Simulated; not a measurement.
# P: energy landscapes, part 2 of 3

This session takes P and sets out to disturb the structure and relax it again.

DFT PBEsol, scalar-relativistic, plane waves, PAW. The steps go on from the part before.

**7. Relaxation of the disturbed structure**

The input, input.yaml:

```yaml
crystal:
  lattice:
    - [1.6587072723, -5.1453562257, 0.0]
    - [1.6587072723, 5.1453562257, 0.0]
    - [0.0, 0.0, 4.1971724467]
  atoms:
    - { symbol: P, position: [0.092388629, 0.8505514321, 0.9229477706] }
    - { symbol: P, position: [0.6439641425, 0.5272156742, 0.5854085504] }
    - { symbol: P, position: [0.8818236142, 0.0611164469, 0.0686959084] }
    - { symbol: P, position: [0.3818236142, 0.5611164469, 0.4229477706] }
basis:
  ecutwfc: 420
kpoints:
  mp_grid: { grid: [10, 10, 8] }
hamiltonian:
  xc: pbesol
scf:
  occupations: { method: gaussian, width: 0.15 }
output:
  forces: true
  stress: true
  eigenvalues: true
relax:
  adjacent_minimum: "off"
  f_tol: 0.01
  max_steps: 80
  cell: { stress_tol: 0.1 }
```

Command:

```console
> dft run input.yaml --threads 2 --pin off --max-ram 5120MiB --backend cpu --events-out ev --progress --plain --runs-dir out
```

The program printed:

```text
Warning: RAYON_NUM_THREADS=2 ignored (pool sized by the plan → 2); use --threads N
Engine: dft, x86_64-unknown-linux-gnu
Pseudopotentials: kind: paw
Pseudopotential: P, paw, valence charge 5, recommended cutoff 420 eV (normal), P.paw
Functional definition: PBEsol
  exchange = pbesol_x
  correlation = pbesol_c
Crystal: 4 atoms, lattice volume = 71.643 Å³
Basis set: ecut = 420 eV, 1403 PW (Γ), exchange–correlation on 80×80×60 points (8 copies of the dense FFT grid, shifted against one another)
Bands: 14, of which v1, the nominal top of the filled ones, is band 10 counted from 1 (9 counted from 0)
Symmetry: 1 space group operations
Space group: P1 (ITA 1), of the structure as read, at distance tolerance 4.2e-5 Å
k-points: 404 of 800 (time reversal used)
Non-local potential: P, projectors of the file, l = 0: 2, l = 1: 2, l = 2: 2
PAW form: soft (Blöchl's): semilocal exchange-correlation on the pseudo side does not see the compensation charge
PAW frozen core: P, regenerated for the run's functional, and the local potential with it (the file was generated under x = pbe(κ = 0.804, μ = 0.2195149727645171), c = pbe(β = 0.06672455060314922))
PAW one-centre angular grid: P, 110 points (default); XC on 64 Gauss nodes
Initial density: superposition of atomic densities (neutral atoms: chi_scale 0, normalization atom), corrected by the library's trained network
Initial wavefunctions: pseudopotential atomic-orbital guess
Functional: x = pbesol(κ = 0.804, μ = 0.12345679012345678), c = pbesol(β = 0.046)
SCF iter   1: F=—  HF=-2955.990860 eV  |F-HF|=—  |Δ(HF+E_count)|=         —  Δρ=6.77e-3  dr2=5.65e-2  ethr=1.77e-3  ⟨swp⟩=8.3  Hψ=45493  notcnv=0
preconditioner: auto → Kerker (q_TF=auto, 2.206 Å⁻¹)  [metal: Δε(μ)=0.013 eV  Ē_g=9.090 eV  σ=0.150 eV  W_gap=0.05  n_scr=12 (ndim 8)  ℏωp=19.6 eV  f_vac=0.000  D(μ)=1.17/eV (n_scr^D=4)]
SCF iter   2: F=—  HF=-2955.982626 eV  |F-HF|=—  |Δ(HF+E_count)|=   8.23e-3  Δρ=3.78e-3  dr2=1.73e-2  ethr=2.82e-4  ⟨swp⟩=1.8  Hψ=10234  notcnv=0
SCF iter   3: F=—  HF=-2955.979585 eV  |F-HF|=—  |Δ(HF+E_count)|=   3.04e-3  Δρ=8.13e-4  dr2=1.25e-3  ethr=8.63e-5  ⟨swp⟩=2.9  Hψ=9785  notcnv=0
SCF iter   4: F=—  HF=-2955.979465 eV  |F-HF|=—  |Δ(HF+E_count)|=   1.20e-4  Δρ=3.62e-4  dr2=2.72e-4  ethr=6.26e-6  ⟨swp⟩=2.7  Hψ=8771  notcnv=0
SCF iter   5: F=—  HF=-2955.979462 eV  |F-HF|=—  |Δ(HF+E_count)|=   2.83e-6  Δρ=1.17e-4  dr2=2.01e-5  ethr=1.36e-6  ⟨swp⟩=2.9  Hψ=9110  notcnv=0
SCF iter   6: F=—  HF=-2955.979466 eV  |F-HF|=—  |Δ(HF+E_count)|=   3.52e-6  Δρ=3.26e-5  dr2=1.19e-6  ethr=1.00e-7  ⟨swp⟩=2.5  Hψ=9805  notcnv=0
SCF iter   7: F=-2955.979466 eV  HF=-2955.979466 eV  |F-HF|=8.05e-9  |Δ(HF+E_count)|=   1.65e-7  Δρ=8.38e-6  dr2=7.40e-8  ethr=5.00e-10  ⟨swp⟩=7.7  Hψ=39153  notcnv=0
SCF 1 converged in 7 iterations: F = -2955.979466 eV  dr2 = 7.40e-8
relax step   1: F+E_penalty+E_count = -2955.97946607 eV  Δ(F+E_penalty+E_count) = +0.000e0 eV  max|allowed force component| = 1.534e1 eV/Å  Δτ_max = 0.0000 Å  P = +24.680 GPa  Ω = 71.643 Å³  (7 SCF iters, dr2 threshold 1.00e-7 eV, accepted)
Crystal: 4 atoms, lattice volume = 73.045 Å³
Basis set: ecut = 420 eV, 1415 PW (Γ), exchange–correlation on 80×80×60 points (8 copies of the dense FFT grid, shifted against one another)
Initial density: handed on by an earlier stage of this run
Initial wavefunctions: those handed on with the density
iter 1 solved again at ethr=2.54e-3 eV; its pass at ethr=3.10e-3 eV (dr2=5.07e-1 eV) is discarded
SCF iter   1: F=—  HF=-2959.379487 eV  |F-HF|=—  |Δ(HF+E_count)|=         —  Δρ=2.10e-2  dr2=5.06e-1  ethr=2.54e-3  ⟨swp⟩=1.0  Hψ=50232  notcnv=0
preconditioner: auto → none  [insulator: Δε(μ)=0.161 eV  Ē_g=8.905 eV  σ=0.150 eV  W_gap=0.55  n_scr=12 (ndim 8)  ℏωp=19.4 eV  f_vac=0.000  D(μ)=0.11/eV (n_scr^D=0)  ε∞_Penn≈5.8]
SCF iter   2: F=—  HF=-2959.231136 eV  |F-HF|=—  |Δ(HF+E_count)|=   1.48e-1  Δρ=7.15e-3  dr2=5.46e-2  ethr=2.53e-3  ⟨swp⟩=3.0  Hψ=11354  notcnv=0
SCF iter   3: F=—  HF=-2959.217652 eV  |F-HF|=—  |Δ(HF+E_count)|=   1.35e-2  Δρ=3.40e-3  dr2=8.83e-3  ethr=2.73e-4  ⟨swp⟩=2.4  Hψ=10493  notcnv=0
SCF iter   4: F=—  HF=-2959.215591 eV  |F-HF|=—  |Δ(HF+E_count)|=   2.06e-3  Δρ=9.13e-4  dr2=3.59e-4  ethr=4.42e-5  ⟨swp⟩=2.5  Hψ=10984  notcnv=0
SCF iter   5: F=—  HF=-2959.215582 eV  |F-HF|=—  |Δ(HF+E_count)|=   9.79e-6  Δρ=2.07e-4  dr2=1.63e-5  ethr=1.79e-6  ⟨swp⟩=2.6  Hψ=9438  notcnv=0
SCF iter   6: F=—  HF=-2959.215584 eV  |F-HF|=—  |Δ(HF+E_count)|=   2.03e-6  Δρ=4.02e-5  dr2=1.51e-6  ethr=8.14e-8  ⟨swp⟩=2.5  Hψ=10221  notcnv=0
SCF iter   7: F=-2959.215583 eV  HF=-2959.215583 eV  |F-HF|=2.67e-8  |Δ(HF+E_count)|=   2.48e-7  Δρ=1.06e-5  dr2=7.40e-8  ethr=2.00e-9  ⟨swp⟩=10.1  Hψ=36090  notcnv=0
SCF 2 converged in 7 iterations: F = -2959.215583 eV  dr2 = 7.40e-8
relax step   2: F+E_penalty+E_count = -2959.21558331 eV  Δ(F+E_penalty+E_count) = -3.236e0 eV  max|allowed force component| = 4.805e0 eV/Å  Δτ_max = 0.1945 Å  P = +5.611 GPa  Ω = 73.045 Å³  energy of the carried Pulay correction = -3.256e-4 eV  (7 SCF iters, dr2 threshold 4.00e-7 eV, accepted)
Crystal: 4 atoms, lattice volume = 73.562 Å³
Basis set: ecut = 420 eV, 1433 PW (Γ), exchange–correlation on 80×80×60 points (8 copies of the dense FFT grid, shifted against one another)
iter 1 solved again at ethr=6.26e-4 eV; its pass at ethr=3.10e-3 eV (dr2=1.25e-1 eV) is discarded
SCF iter   1: F=—  HF=-2960.018030 eV  |F-HF|=—  |Δ(HF+E_count)|=         —  Δρ=1.17e-2  dr2=1.24e-1  ethr=6.26e-4  ⟨swp⟩=1.2  Hψ=47800  notcnv=0
preconditioner: auto → none  [insulator: Δε(μ)=0.220 eV  Ē_g=8.877 eV  σ=0.150 eV  W_gap=0.70  n_scr=12 (ndim 8)  ℏωp=19.4 eV  f_vac=0.000  D(μ)=0.09/eV (n_scr^D=0)  ε∞_Penn≈5.8]
SCF iter   2: F=—  HF=-2959.983091 eV  |F-HF|=—  |Δ(HF+E_count)|=   3.49e-2  Δρ=4.64e-3  dr2=1.27e-2  ethr=6.22e-4  ⟨swp⟩=2.4  Hψ=9227  notcnv=0
SCF iter   3: F=—  HF=-2959.981142 eV  |F-HF|=—  |Δ(HF+E_count)|=   1.95e-3  Δρ=1.72e-3  dr2=3.86e-3  ethr=6.33e-5  ⟨swp⟩=2.2  Hψ=9366  notcnv=0
SCF iter   4: F=—  HF=-2959.980260 eV  |F-HF|=—  |Δ(HF+E_count)|=   8.82e-4  Δρ=6.06e-4  dr2=1.81e-4  ethr=1.93e-5  ⟨swp⟩=2.0  Hψ=8445  notcnv=0
SCF iter   5: F=—  HF=-2959.980250 eV  |F-HF|=—  |Δ(HF+E_count)|=   1.08e-5  Δρ=1.42e-4  dr2=7.36e-6  ethr=9.03e-7  ⟨swp⟩=2.7  Hψ=9737  notcnv=0
SCF iter   6: F=-2959.980251 eV  HF=-2959.980251 eV  |F-HF|=2.71e-8  |Δ(HF+E_count)|=   1.11e-6  Δρ=2.23e-5  dr2=1.57e-7  ethr=2.00e-9  ⟨swp⟩=7.6  Hψ=39115  notcnv=0
SCF 3 converged in 6 iterations: F = -2959.980251 eV  dr2 = 1.57e-7
relax step   3: F+E_penalty+E_count = -2959.98025074 eV  Δ(F+E_penalty+E_count) = -7.647e-1 eV  max|allowed force component| = 1.187e0 eV/Å  Δτ_max = 0.1948 Å  P = -0.317 GPa  Ω = 73.562 Å³  energy of the carried Pulay correction = -4.441e-4 eV  (6 SCF iters, dr2 threshold 4.00e-7 eV, accepted)
Crystal: 4 atoms, lattice volume = 69.600 Å³
Basis set: ecut = 420 eV, 1365 PW (Γ), exchange–correlation on 80×80×60 points (8 copies of the dense FFT grid, shifted against one another)
iter 1 solved again at ethr=2.70e-4 eV; its pass at ethr=3.10e-3 eV (dr2=5.41e-2 eV) is discarded
SCF iter   1: F=—  HF=-2960.124804 eV  |F-HF|=—  |Δ(HF+E_count)|=         —  Δρ=1.16e-2  dr2=5.43e-2  ethr=2.70e-4  ⟨swp⟩=1.5  Hψ=49640  notcnv=0
preconditioner: auto → Kerker (q_TF=auto, 2.216 Å⁻¹)  [metal: Δε(μ)=0.018 eV  Ē_g=8.981 eV  σ=0.150 eV  W_gap=0.07  n_scr=12 (ndim 8)  ℏωp=19.9 eV  f_vac=0.000  D(μ)=0.38/eV (n_scr^D=0)]
SCF iter   2: F=—  HF=-2960.115405 eV  |F-HF|=—  |Δ(HF+E_count)|=   9.40e-3  Δρ=6.60e-3  dr2=1.76e-2  ethr=2.70e-4  ⟨swp⟩=1.1  Hψ=5700  notcnv=0
SCF iter   3: F=—  HF=-2960.111322 eV  |F-HF|=—  |Δ(HF+E_count)|=   4.08e-3  Δρ=4.52e-4  dr2=1.26e-4  ethr=8.78e-5  ⟨swp⟩=2.6  Hψ=9584  notcnv=0
SCF iter   4: F=—  HF=-2960.111318 eV  |F-HF|=—  |Δ(HF+E_count)|=   3.82e-6  Δρ=1.12e-4  dr2=1.04e-5  ethr=6.30e-7  ⟨swp⟩=3.0  Hψ=10526  notcnv=0
SCF iter   5: F=—  HF=-2960.111318 eV  |F-HF|=—  |Δ(HF+E_count)|=   2.81e-7  Δρ=2.92e-5  dr2=7.75e-7  ethr=5.20e-8  ⟨swp⟩=2.4  Hψ=9200  notcnv=0
SCF iter   6: F=-2960.111318 eV  HF=-2960.111318 eV  |F-HF|=2.94e-8  |Δ(HF+E_count)|=   9.19e-8  Δρ=7.50e-6  dr2=6.57e-8  ethr=2.00e-9  ⟨swp⟩=8.3  Hψ=32919  notcnv=0
SCF 4 converged in 6 iterations: F = -2960.111318 eV  dr2 = 6.57e-8
relax step   4: F+E_penalty+E_count = -2960.11131784 eV  Δ(F+E_penalty+E_count) = -1.311e-1 eV  max|allowed force component| = 4.379e-1 eV/Å  Δτ_max = 0.1703 Å  P = -0.556 GPa  Ω = 69.600 Å³  energy of the carried Pulay correction = +4.859e-4 eV  (6 SCF iters, dr2 threshold 4.00e-7 eV, accepted)
Crystal: 4 atoms, lattice volume = 69.915 Å³
Basis set: ecut = 420 eV, 1357 PW (Γ), exchange–correlation on 80×80×60 points (8 copies of the dense FFT grid, shifted against one another)
iter 1 solved again at ethr=1.86e-4 eV; its pass at ethr=3.10e-3 eV (dr2=3.72e-2 eV) is discarded
SCF iter   1: F=—  HF=-2960.136071 eV  |F-HF|=—  |Δ(HF+E_count)|=         —  Δρ=9.43e-3  dr2=3.79e-2  ethr=1.86e-4  ⟨swp⟩=1.9  Hψ=48800  notcnv=0
preconditioner: auto → Kerker (q_TF=auto, 2.215 Å⁻¹)  [metal: Δε(μ)=0.101 eV  Ē_g=9.016 eV  σ=0.150 eV  W_gap=0.35  n_scr=12 (ndim 8)  ℏωp=19.9 eV  f_vac=0.000  D(μ)=0.26/eV (n_scr^D=0)]
SCF iter   2: F=—  HF=-2960.130536 eV  |F-HF|=—  |Δ(HF+E_count)|=   5.54e-3  Δρ=5.36e-3  dr2=1.28e-2  ethr=1.86e-4  ⟨swp⟩=1.1  Hψ=5710  notcnv=0
SCF iter   3: F=—  HF=-2960.128020 eV  |F-HF|=—  |Δ(HF+E_count)|=   2.52e-3  Δρ=4.98e-4  dr2=1.80e-4  ethr=6.39e-5  ⟨swp⟩=2.4  Hψ=9261  notcnv=0
SCF iter   4: F=—  HF=-2960.128037 eV  |F-HF|=—  |Δ(HF+E_count)|=   1.71e-5  Δρ=1.11e-4  dr2=1.66e-5  ethr=9.00e-7  ⟨swp⟩=2.8  Hψ=9696  notcnv=0
SCF iter   5: F=—  HF=-2960.128036 eV  |F-HF|=—  |Δ(HF+E_count)|=   5.73e-7  Δρ=3.24e-5  dr2=1.18e-6  ethr=8.29e-8  ⟨swp⟩=2.7  Hψ=8939  notcnv=0
SCF iter   6: F=-2960.128036 eV  HF=-2960.128036 eV  |F-HF|=2.19e-8  |Δ(HF+E_count)|=   1.81e-8  Δρ=6.95e-6  dr2=5.48e-8  ethr=2.00e-9  ⟨swp⟩=9.0  Hψ=34382  notcnv=0
SCF 5 converged in 6 iterations: F = -2960.128036 eV  dr2 = 5.48e-8
relax step   5: F+E_penalty+E_count = -2960.12803633 eV  Δ(F+E_penalty+E_count) = -1.672e-2 eV  max|allowed force component| = 2.230e-1 eV/Å  Δτ_max = 0.1420 Å  P = +0.314 GPa  Ω = 69.915 Å³  energy of the carried Pulay correction = +4.101e-4 eV  (6 SCF iters, dr2 threshold 4.00e-7 eV, accepted)
Crystal: 4 atoms, lattice volume = 71.968 Å³
Basis set: ecut = 420 eV, 1401 PW (Γ), exchange–correlation on 80×80×60 points (8 copies of the dense FFT grid, shifted against one another)
iter 1 solved again at ethr=6.18e-5 eV; its pass at ethr=3.10e-3 eV (dr2=1.24e-2 eV) is discarded
SCF iter   1: F=—  HF=-2960.144468 eV  |F-HF|=—  |Δ(HF+E_count)|=         —  Δρ=5.36e-3  dr2=1.26e-2  ethr=6.18e-5  ⟨swp⟩=2.2  Hψ=48699  notcnv=0
preconditioner: auto → Kerker (q_TF=auto, 2.204 Å⁻¹)  [metal: Δε(μ)=0.019 eV  Ē_g=8.952 eV  σ=0.150 eV  W_gap=0.07  n_scr=12 (ndim 8)  ℏωp=19.6 eV  f_vac=0.000  D(μ)=0.23/eV (n_scr^D=0)]
SCF iter   2: F=—  HF=-2960.142947 eV  |F-HF|=—  |Δ(HF+E_count)|=   1.52e-3  Δρ=3.12e-3  dr2=4.56e-3  ethr=6.18e-5  ⟨swp⟩=1.0  Hψ=5669  notcnv=0
SCF iter   3: F=—  HF=-2960.142277 eV  |F-HF|=—  |Δ(HF+E_count)|=   6.70e-4  Δρ=3.52e-4  dr2=8.06e-5  ethr=2.28e-5  ⟨swp⟩=2.5  Hψ=9370  notcnv=0
SCF iter   4: F=—  HF=-2960.142286 eV  |F-HF|=—  |Δ(HF+E_count)|=   8.74e-6  Δρ=1.13e-4  dr2=1.26e-5  ethr=4.03e-7  ⟨swp⟩=2.4  Hψ=9840  notcnv=0
SCF iter   5: F=—  HF=-2960.142284 eV  |F-HF|=—  |Δ(HF+E_count)|=   2.18e-6  Δρ=3.13e-5  dr2=1.11e-6  ethr=6.30e-8  ⟨swp⟩=2.7  Hψ=8793  notcnv=0
SCF iter   6: F=-2960.142284 eV  HF=-2960.142284 eV  |F-HF|=4.52e-9  |Δ(HF+E_count)|=   1.01e-7  Δρ=3.89e-6  dr2=1.90e-8  ethr=2.00e-9  ⟨swp⟩=8.1  Hψ=33004  notcnv=0
SCF 6 converged in 6 iterations: F = -2960.142284 eV  dr2 = 1.90e-8
relax step   6: F+E_penalty+E_count = -2960.14228358 eV  Δ(F+E_penalty+E_count) = -1.425e-2 eV  max|allowed force component| = 1.253e-1 eV/Å  Δτ_max = 0.0588 Å  P = -0.234 GPa  Ω = 71.968 Å³  energy of the carried Pulay correction = -7.607e-5 eV  (6 SCF iters, dr2 threshold 4.00e-7 eV, accepted)
Crystal: 4 atoms, lattice volume = 72.043 Å³
Basis set: ecut = 420 eV, 1399 PW (Γ), exchange–correlation on 80×80×60 points (8 copies of the dense FFT grid, shifted against one another)
iter 1 solved again at ethr=5.96e-6 eV; its pass at ethr=3.10e-3 eV (dr2=1.19e-3 eV) is discarded
SCF iter   1: F=—  HF=-2960.146547 eV  |F-HF|=—  |Δ(HF+E_count)|=         —  Δρ=1.63e-3  dr2=1.20e-3  ethr=5.96e-6  ⟨swp⟩=2.5  Hψ=46838  notcnv=0
preconditioner: auto → Kerker (q_TF=auto, 2.204 Å⁻¹)  [metal: Δε(μ)=0.017 eV  Ē_g=8.957 eV  σ=0.150 eV  W_gap=0.06  n_scr=12 (ndim 8)  ℏωp=19.6 eV  f_vac=0.000  D(μ)=0.22/eV (n_scr^D=0)]
SCF iter   2: F=—  HF=-2960.146347 eV  |F-HF|=—  |Δ(HF+E_count)|=   2.01e-4  Δρ=9.49e-4  dr2=4.40e-4  ethr=5.96e-6  ⟨swp⟩=1.0  Hψ=5673  notcnv=0
SCF iter   3: F=—  HF=-2960.146248 eV  |F-HF|=—  |Δ(HF+E_count)|=   9.92e-5  Δρ=1.08e-4  dr2=5.47e-6  ethr=2.20e-6  ⟨swp⟩=2.4  Hψ=9824  notcnv=0
SCF iter   4: F=—  HF=-2960.146247 eV  |F-HF|=—  |Δ(HF+E_count)|=   1.73e-7  Δρ=3.17e-5  dr2=9.59e-7  ethr=2.00e-9  ⟨swp⟩=8.8  Hψ=35213  notcnv=0
SCF iter   5: F=-2960.146247 eV  HF=-2960.146247 eV  |F-HF|=3.67e-8  |Δ(HF+E_count)|=   1.60e-7  Δρ=8.15e-6  dr2=7.35e-8  ethr=2.00e-9  ⟨swp⟩=5.0  Hψ=21338  notcnv=0
SCF 7 converged in 5 iterations: F = -2960.146247 eV  dr2 = 7.35e-8
relax step   7: F+E_penalty+E_count = -2960.14624721 eV  Δ(F+E_penalty+E_count) = -3.964e-3 eV  max|allowed force component| = 2.906e-2 eV/Å  Δτ_max = 0.0128 Å  P = -0.335 GPa  Ω = 72.043 Å³  energy of the carried Pulay correction = -9.351e-5 eV  (5 SCF iters, dr2 threshold 4.00e-7 eV, accepted)
Crystal: 4 atoms, lattice volume = 71.565 Å³
Basis set: ecut = 420 eV, 1389 PW (Γ), exchange–correlation on 80×80×60 points (8 copies of the dense FFT grid, shifted against one another)
iter 1 solved again at ethr=6.62e-7 eV; its pass at ethr=3.10e-3 eV (dr2=1.32e-4 eV) is discarded
SCF iter   1: F=—  HF=-2960.146822 eV  |F-HF|=—  |Δ(HF+E_count)|=         —  Δρ=5.04e-4  dr2=1.28e-4  ethr=6.62e-7  ⟨swp⟩=3.5  Hψ=46041  notcnv=0
preconditioner: auto → Kerker (q_TF=auto, 2.206 Å⁻¹)  [metal: Δε(μ)=0.139 eV  Ē_g=8.978 eV  σ=0.150 eV  W_gap=0.42  n_scr=12 (ndim 8)  ℏωp=19.6 eV  f_vac=0.000  D(μ)=0.23/eV (n_scr^D=0)]
SCF iter   2: F=—  HF=-2960.146798 eV  |F-HF|=—  |Δ(HF+E_count)|=   2.38e-5  Δρ=2.91e-4  dr2=4.31e-5  ethr=6.39e-7  ⟨swp⟩=1.0  Hψ=5657  notcnv=0
SCF iter   3: F=—  HF=-2960.146788 eV  |F-HF|=—  |Δ(HF+E_count)|=   9.68e-6  Δρ=2.69e-5  dr2=4.47e-7  ethr=2.16e-7  ⟨swp⟩=2.6  Hψ=9258  notcnv=0
SCF iter   4: F=-2960.146788 eV  HF=-2960.146788 eV  |F-HF|=1.89e-8  |Δ(HF+E_count)|=   8.51e-8  Δρ=5.60e-6  dr2=3.78e-8  ethr=2.00e-9  ⟨swp⟩=7.8  Hψ=31079  notcnv=0
SCF 8 converged in 4 iterations: F = -2960.146788 eV  dr2 = 3.78e-8
relax step   8: F+E_penalty+E_count = -2960.14678815 eV  Δ(F+E_penalty+E_count) = -5.409e-4 eV  max|allowed force component| = 6.259e-3 eV/Å  Δτ_max = 0.0047 Å  P = -0.014 GPa  Ω = 71.565 Å³  energy of the carried Pulay correction = +1.820e-5 eV  (4 SCF iters, dr2 threshold 4.00e-7 eV, accepted)
Initial wavefunctions: pseudopotential atomic-orbital guess (no wavefunctions were taken with the density)
iter 1 solved again at ethr=5.02e-7 eV; its pass at ethr=3.10e-3 eV (dr2=1.00e-4 eV) is discarded
SCF iter   1: F=—  HF=-2960.146774 eV  |F-HF|=—  |Δ(HF+E_count)|=         —  Δρ=5.61e-6  dr2=3.40e-8  ethr=5.02e-7  ⟨swp⟩=4.1  Hψ=60238  notcnv=0
eigensolver tolerance schedule: the retry pair's looser diagonalisation over-reported the residual by 2945.86 of it (diagonalisation noise at 0.91 of the residual, at the tolerance the schedule requests for it); recorded, not acted on — ethr = c·dr2/N_el stays at c = 1.0e-1
SCF iter   2: F=—  HF=-2960.146773 eV  |F-HF|=—  |Δ(HF+E_count)|=   1.15e-6  Δρ=3.54e-6  dr2=1.57e-8  ethr=1.70e-10  ⟨swp⟩=3.6  Hψ=12570  notcnv=0
SCF iter   3: F=—  HF=-2960.146773 eV  |F-HF|=—  |Δ(HF+E_count)|=   1.79e-9  Δρ=1.03e-6  dr2=4.51e-10  ethr=7.85e-11  ⟨swp⟩=2.0  Hψ=8418  notcnv=0
SCF iter   4: F=-2960.146773 eV  HF=-2960.146773 eV  |F-HF|=6.37e-12  |Δ(HF+E_count)|=  2.05e-11  Δρ=3.94e-7  dr2=1.07e-10  ethr=1.00e-12  ⟨swp⟩=7.0  Hψ=29089  notcnv=0
SCF 9 converged in 4 iterations: F = -2960.146773 eV  dr2 = 1.07e-10
relax step   9: F+E_penalty+E_count = -2960.14677335 eV  Δ(F+E_penalty+E_count) = +1.480e-5 eV  max|allowed force component| = 6.242e-3 eV/Å  Δτ_max = 0.0000 Å  P = -0.017 GPa  Ω = 71.565 Å³  stress off target by 5.99e-2 GPa  SCF on the basis re-selected at this cell (its energy is not comparable with the rows above)  (4 SCF iters)
basis re-selected at this cell: Δ(F+E_penalty+E_count) = +1.480e-5 eV, ΔP = -0.003 GPa vs the last step (what re-selecting the basis moved, of the pressure what is left beyond the Pulay correction that the steps carried, after the strain that the cell walked since its last selection, with what the two solves' SCF thresholds leave and, on support functions, any second-order correction that the steps lacked; it is no measure of the basis error at this ecutwfc). This SCF's stress stands 5.99e-2 GPa from its target on what of the cell is left free (relax.cell.stress_tol is 1.00e-1 GPa) and its largest allowed force component is 6.24e-3 eV/Å (relax.f_tol is 1.00e-2 eV/Å): within both
SCF converged after 4 iterations
Free energy (F): -2960.146773 eV
Harris-Foulkes:  -2960.146773 eV  (|F-HF|=6.37e-12)
Internal energy: -2960.144194 eV  (E = F + TS)
E sigma→0 (E₀):  -2960.145484 eV
Entropy (-TS):   -0.002579 eV (-0.645 meV/atom)
Fermi energy:    8.279559 eV
--- Per-component energies (eV) ---
  E_band       = 30.402133
  E_kinetic    = 280.757981
  E_local      = -233.777571  (includes V_loc(G=0)·N_el)
  E_nonlocal   = 136.250706
  E_hartree    = 60.209930
  E_xc         = -243.911692
  E_vxc        = -242.698212  (∫ρ·V_xc dr)
  E_paw        = -2216.425523  (= ΣΔE_a)
  E_vpaw       = -30.550581  (= ΣTr[D̂ρ^β])
  E_aug_tail   = 0.000012  (compensation charges beyond the density's cutoff)
  E_ewald      = -743.432422
  E_core_change = 0.184384  (= ΣΔE_core)
  E_smearing   = -0.002579  (= −TS)
  E_closure    = 0.000000  (closes the sum)
  Σ components = -2960.146773   (vs F -2960.146773, Δ=0.00e0)
--- Forces (eV/Å), atoms counted from 1 ---
  atom   1  P     -0.00073100     0.00624232    -0.00397032
  atom   2  P     -0.00041939     0.00277619     0.00215151
  atom   3  P      0.00020755    -0.00461414     0.00435409
  atom   4  P      0.00094284    -0.00440438    -0.00253515
  max |Σ_I F_I| component: 1.28e-7 eV/Å
--- Stress (GPa, compression-positive) ---
        0.001983      -0.000461      -0.005196
       -0.000461       0.007824      -0.001072
       -0.005196      -0.001072      -0.059419
  P = ⅓ Tr σ = -0.0165 GPa (-0.165 kbar)
--- Band table (eV; the first three rows and the last of 404) ---
  k-point 0: bands = ["-7.6858", "-4.3939", "-0.8778", "1.0242", "3.1733", "4.0133", "4.2497", "5.3860", "5.6958", "6.9437", "9.2209", "9.4533", "10.1645", "11.6795"]
  k-point 1: bands = ["-7.5834", "-4.4981", "-1.0745", "1.0574", "3.2080", "3.6580", "4.3270", "5.6967", "6.2865", "6.3541", "9.3421", "10.0831", "10.0869", "11.3295"]
  k-point 2: bands = ["-7.2813", "-4.8613", "-1.2723", "0.9319", "2.4254", "4.5479", "4.5746", "5.4824", "5.6649", "7.5017", "9.7017", "9.7265", "10.7383", "11.1708"]
  k-point 403: bands = ["-6.0084", "-6.0070", "-1.5715", "-1.5701", "5.1587", "5.1605", "5.8278", "5.8299", "6.9995", "7.0052", "9.5778", "9.5784", "10.9441", "10.9492"]
--- Relaxed structure (8 steps of the walk, 8 accepted, 1 SCFs on fresh bases) ---
  F+E_penalty+E_count = -2960.14677335 eV   max|allowed force component| = 6.242e-3 eV/Å   (the final SCF, on the basis selected at the relaxed cell)
  cell:  # Å, volume = 71.5651 Å³
    - [1.657325741092017, -5.14200304454394, -0.0023918633199542677]
    - [1.659168595319487, 5.1425971250263816, 0.0025121797387021943]
    - [0.00015222359185602065, 0.0020001641772065125, 4.196283998096517]
  atoms:
    - { symbol: P, position: [0.10562884240888386, 0.8946881772214008, 0.9274751966341027] }
    - { symbol: P, position: [0.6054865770492744, 0.3948693107813655, 0.5730582567629321] }
    - { symbol: P, position: [0.8945340364931995, 0.10516559328698469, 0.07252137708155622] }
    - { symbol: P, position: [0.39435054394864266, 0.6052769188102488, 0.42694516952140876] }
```

Run time: 3.4 min. Hardware: 2 threads of Intel Xeon at 2.70GHz, shared host; peak memory 0.81 GiB.

Relaxation path:

| step | energy from step 1 (eV/cell) | largest force component (eV/Å) | pressure (GPa) | volume (Å³) |
| --- | --- | --- | --- | --- |
| 1 | 0.0000 | 15.3352 | 24.68 | 71.64 |
| 2 | -3.2361 | 4.8048 | 5.61 | 73.05 |
| 3 | -4.0008 | 1.1872 | -0.32 | 73.56 |
| 4 | -4.1319 | 0.4379 | -0.56 | 69.60 |
| 5 | -4.1486 | 0.2230 | 0.31 | 69.91 |
| 6 | -4.1628 | 0.1253 | -0.23 | 71.97 |
| 7 | -4.1668 | 0.0291 | -0.33 | 72.04 |
| 8 | -4.1673 | 0.0063 | -0.01 | 71.57 |
| 9 | -4.1673 | 0.0062 | -0.02 | 71.57 |

Step 1 is the start. Step 9 repeats the geometry before it on a plane-wave basis chosen anew for that cell, so its energy need not be comparable with the rows above.

|  | before | after | change |
| --- | --- | --- | --- |
| a (Å) | 5.406 | 5.402 | -0.1 % |
| b (Å) | 5.406 | 5.404 | 0.0 % |
| c (Å) | 4.197 | 4.196 | 0.0 % |
| α (°) | 90.00 | 89.95 | -0.1 % |
| β (°) | 90.00 | 90.05 | +0.1 % |
| γ (°) | 144.26 | 144.25 | 0.0 % |
| volume (Å³/atom) | 17.91 | 17.89 | -0.1 % |
| shortest distance (Å) | 1.711 | 2.227 | +30.2 % |
| space group (0.01 Å) | P1 | Cmce | changed |

(Continued in part 3 of 3.)
